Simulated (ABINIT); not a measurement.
# AlInSb2 (P-4m2) in ABINIT: single point with BLYP

Aim: the single point of AlInSb2 with BLYP.

Everything below comes from runs of ABINIT 10.8.3 (patched build). Logs are shortened: lines on timing, memory, paths and dates and some standing lists are left out, and cuts for length are marked. The log counts tension as positive stress, the text compression.

## (1) Starting point

The structure is tetragonal, space group P-4m2 (No. 115). Conventional cell: a = 4.506 Å, b = 4.506 Å, c = 6.349 Å, α = 90.00°, β = 90.00°, γ = 90.00°. Sb (site symmetry 2mm) is surrounded by 2 Al at 2.70 Å and 2 In at 2.82 Å. In (site symmetry -4m2) is surrounded by 4 Sb at 2.82 Å. Around Al (site symmetry -4m2) lie 4 Sb at 2.70 Å.

The cell comes from a database or a generator and needn't be the stable form of this composition.

## (2) Single point, BLYP

Input file run.abi:

```
pp_dirpath "./"
pseudos "51_Sb_15_2.3_2.4_pbe_n_v1.0.psp8, 49_In_13_2.5_3.1_pbe_n_v1.0.psp8, 13_Al_3_1.9_1.9_pbe_n_v1.0.psp8"

acell 4.50616554 4.50616554 6.34882299 Angstrom
rprim
     1.0000000000     0.0000000000     0.0000000000
     0.0000000000     1.0000000000     0.0000000000
     0.0000000000     0.0000000000     1.0000000000
ntypat 3
znucl 51 49 13
natom 4
typat 1 1 2 3
xcart
     4.2577093714     0.0000000000     9.1977270820
     0.0000000000     4.2577093714     2.7998095829
     4.2577093714     4.2577093714     5.9987683324
     0.0000000000     0.0000000000     0.0000000000

ecut 26.0

kptopt 1
ngkpt 4 4 3
nshiftk 1
shiftk 0.0 0.0 0.0

ixc -106131

nband 28
occopt 3
tsmear 0.00183747

nstep 100
tolvrs 1.0e-10

iomode 3
prtwf 0
prtden 0
prteig 0
prtebands 0
enunit 1
prtvol 2
```

Potentials or basis: SPMS NC PBE v1.0.

The run is started by

```bash
$ abinit run.abi > log 2>&1
```

run.abo:

```text
.Version 10.8.3 of ABINIT
 Symmetries : space group P-4 m 2 (#115); Bravais tP (primitive tetrag.)
================================================================================
 Values of the parameters that define the memory need of the present run
     intxc =       0    ionmov =       0      iscf =       7    lmnmax =       8
     lnmax =       8     mgfft =      60  mpssoang =       4    mqgrid =    3001
     natom =       4  nloc_mem =       1    nspden =       1   nspinor =       1
    nsppol =       1      nsym =       8    n1xccc =    2501    ntypat =       3
    occopt =       3   xclevel =       2
       mpw =        5516          nfft =       96000          nkpt =          12
================================================================================
================================================================================

--------------------------------------------------------------------------------
------------- Echo of variables that govern the present computation ------------
--------------------------------------------------------------------------------
 -outvars: echo values of preprocessed input variables --------
            acell      8.5154187486E+00  8.5154187486E+00  1.1997536673E+01 Bohr
              amu      1.21753000E+02  1.14820000E+02  2.69815390E+01
             ecut      2.60000000E+01 Hartree
           enunit           1
              ixc     -106131
         kptrlatt        4    0    0      0    4    0      0    0    3
          kptrlen      3.40616750E+01
            natom           4
            nband          28
            ngfft          40      40      60
             nkpt          12
            nstep         100
             nsym           8
           ntypat           3
           occopt           3
           prtden           0
        prtebands           0
           prteig           0
           prtvol           2
            prtwf           0
          spgroup         115
           tolvrs      1.00000000E-10
           tsmear      1.83747000E-03 Hartree
            typat      1  1  2  3
           xangst      2.2530827685E+00 -1.5355000985E-09  4.8672275606E+00
                      -1.5355000985E-09  2.2530827685E+00  1.4815954251E+00
                       2.2530827685E+00  2.2530827685E+00  3.1744114928E+00
                      -1.5355000985E-09 -1.5355000985E-09 -2.1608855068E-09
            xcart      4.2577093714E+00 -2.9016746525E-09  9.1977270819E+00
                      -2.9016746525E-09  4.2577093714E+00  2.7998095829E+00
                       4.2577093714E+00  4.2577093714E+00  5.9987683324E+00
[... 225 lines left out ...]
 kpt#   2, nband= 28, wtk=  0.08333, kpt=  0.2500  0.0000  0.0000 (reduced coord)
 -25.54224  -25.54193  -25.53344  -25.53206  -25.52811  -25.52773  -25.51942  -25.51821
 -25.51062  -25.50905  -11.74522  -11.70947  -11.69646  -11.64657  -11.63525   -7.50755
  -6.04857   -2.73098   -0.35639    0.18747    0.85293    1.66011    2.51339    4.40823
   4.70515    6.14539    6.20879    6.68484
 kpt#   3, nband= 28, wtk=  0.04167, kpt=  0.5000  0.0000  0.0000 (reduced coord)
 -25.54241  -25.54180  -25.53286  -25.53113  -25.52859  -25.52788  -25.51926  -25.51697
 -25.51012  -25.51007  -11.74636  -11.71363  -11.69543  -11.64225  -11.63935   -6.69451
  -6.60384   -2.08527   -1.77502    0.00992    0.22080    1.45197    1.97223    4.77928
   5.25323    7.22909    7.25455    7.40327
 kpt#   4, nband= 28, wtk=  0.08333, kpt=  0.2500  0.2500  0.0000 (reduced coord)
 -25.54337  -25.54095  -25.53235  -25.53156  -25.52980  -25.52659  -25.51828  -25.51801
[... 28 lines left out ...]
 kpt#  10, nband= 28, wtk=  0.16667, kpt=  0.2500  0.2500  0.3333 (reduced coord)
 -25.54284  -25.54144  -25.53220  -25.53184  -25.52921  -25.52715  -25.51821  -25.51805
 -25.51041  -25.50975  -11.74220  -11.72146  -11.68956  -11.64390  -11.63976   -6.91983
  -6.33920   -2.39437   -1.41822   -0.18482    0.54752    1.26577    1.84107    4.98571
   5.53901    6.17138    6.95023    7.27789
 kpt#  11, nband= 28, wtk=  0.16667, kpt=  0.5000  0.2500  0.3333 (reduced coord)
 -25.54324  -25.54125  -25.53159  -25.53117  -25.52965  -25.52693  -25.51802  -25.51684
 -25.51037  -25.51035  -11.74551  -11.72840  -11.68055  -11.64430  -11.64085   -6.36120
  -6.30706   -2.63350   -2.36441    0.09514    0.22140    1.15554    1.24221    4.62963
   5.05593    6.85843    6.88004    7.78826
 kpt#  12, nband= 28, wtk=  0.04167, kpt=  0.5000  0.5000  0.3333 (reduced coord)
 -25.54377  -25.54097  -25.53097  -25.53033  -25.53033  -25.52654  -25.51674  -25.51674
 -25.51069  -25.51069  -11.74322  -11.74322  -11.66569  -11.64925  -11.63947   -6.00008
  -6.00008   -2.84924   -2.68663    0.04483    0.12879    0.26329    0.26329    5.39117
   5.65751    5.65751    6.00862    8.63941
 Total charge density [el/Bohr^3]
)     Maximum=    1.0657E+00  at reduced coord.    0.9250    0.5000    0.1833
)Next maximum=    1.0657E+00  at reduced coord.    0.0750    0.5000    0.1833
)     Minimum=    2.3342E-04  at reduced coord.    0.0000    0.5000    0.2333
)Next minimum=    2.3342E-04  at reduced coord.    0.5000    0.0000    0.7667
   Integrated=    4.6000E+01

--- !EnergyTerms
iteration_state     : {dtset: 1, }
comment             : Components of total free energy in Hartree
kinetic             :  1.22204745687465E+02
hartree             :  6.54571615747874E+01
xc                  : -5.87902305459689E+01
Ewald energy        : -1.32587455495766E+02
psp_core            :  8.32119959098561E+00
local_psp           : -1.63886620290900E+02
non_local_psp       : -7.62099453903006E+01
internal            : -2.35491144869698E+02
'-kT*entropy'       : -2.31226905339291E-05
total_energy        : -2.35491167992389E+02
total_energy_eV     : -6.40804112975809E+03
band_energy         : -2.40222450996102E+01
...

 Cartesian components of stress tensor (hartree/bohr^3)
  sigma(1 1)= -1.21533671E-04  sigma(3 2)=  0.00000000E+00
  sigma(2 2)= -1.21533671E-04  sigma(3 1)=  0.00000000E+00
  sigma(3 3)= -1.08291785E-04  sigma(2 1)=  0.00000000E+00

-Cartesian components of stress tensor (GPa)         [Pressure=  3.4458E+00 GPa]
- sigma(1 1)= -3.57564404E+00  sigma(3 2)=  0.00000000E+00
- sigma(2 2)= -3.57564404E+00  sigma(3 1)=  0.00000000E+00
- sigma(3 3)= -3.18605433E+00  sigma(2 1)=  0.00000000E+00

== END DATASET(S) ==============================================================
================================================================================

 -outvars: echo values of variables after computation  --------
            acell      8.5154187486E+00  8.5154187486E+00  1.1997536673E+01 Bohr
           etotal     -2.3549116799E+02
            fcart     -0.0000000000E+00 -0.0000000000E+00  2.0641113505E-03
                      -0.0000000000E+00 -0.0000000000E+00 -2.0641113505E-03
                      -0.0000000000E+00 -0.0000000000E+00  1.9725571842E-31
                      -0.0000000000E+00 -0.0000000000E+00 -6.5751906139E-32
           strten     -1.2153367059E-04 -1.2153367059E-04 -1.0829178548E-04
                       0.0000000000E+00  0.0000000000E+00  0.0000000000E+00
           xangst      2.2530827685E+00 -1.5355000985E-09  4.8672275606E+00
                      -1.5355000985E-09  2.2530827685E+00  1.4815954251E+00
                       2.2530827685E+00  2.2530827685E+00  3.1744114928E+00
                      -1.5355000985E-09 -1.5355000985E-09 -2.1608855068E-09
             xred      4.9999999966E-01 -3.4075536837E-10  7.6663462948E-01
                      -3.4075536837E-10  4.9999999966E-01  2.3336536984E-01
                       4.9999999966E-01  4.9999999966E-01  4.9999999966E-01
                      -3.4075536837E-10 -3.4075536837E-10 -3.4036001795E-10
 Calculation completed.
```

It took 79 s on 1 thread of Arm Neoverse V1, shared host; peak memory 0.1 GiB.

Results:

```
Free energy                                           : -6408.0411 eV
Pressure                                              : 3.4 GPa
Largest force                                         : 0.106 eV/Å
Band gap on the k mesh                                : 0.38 eV, direct
Valence electrons inside the program's atomic spheres : Sb 11.27; In 9.89; Al 0.85
```

Forces on the atoms (eV/Å):
```
Sb   0.000  0.000  0.106
Sb   0.000  0.000 -0.106
In   0.000  0.000  0.000
Al   0.000  0.000  0.000
```

Stress tensor (GPa, compression positive):
```
3.58 0.00 0.00
0.00 3.58 0.00
0.00 0.00 3.19
```

Levels at points of the mesh, in eV from the valence-band top:
| k point | band 19 | band 20 | band 21 | band 22 | band 23 | band 24 | band 25 | band 26 | band 27 | band 28 |
| --- | --- | --- | --- | --- | --- | --- | --- | --- | --- | --- |
| (0.00, 0.00, 0.00) | -2.20 | -2.20 | -0.15 | 0.00 | 0.00 | 0.38 | 1.47 | 1.61 | 3.11 | 3.11 |
| (0.50, 0.00, 0.00) | -4.51 | -2.73 | -2.52 | -1.29 | -0.77 | 2.04 | 2.51 | 4.49 | 4.52 | 4.66 |
| (0.50, 0.50, 0.00) | -5.51 | -2.24 | -2.12 | -2.12 | -1.99 | 1.00 | 1.51 | 1.51 | 2.02 | 7.88 |

Caveat: the potentials were made for another functional, which shifts forces and pressure; spin-orbit coupling is left out, which moves the levels of the heavy elements.
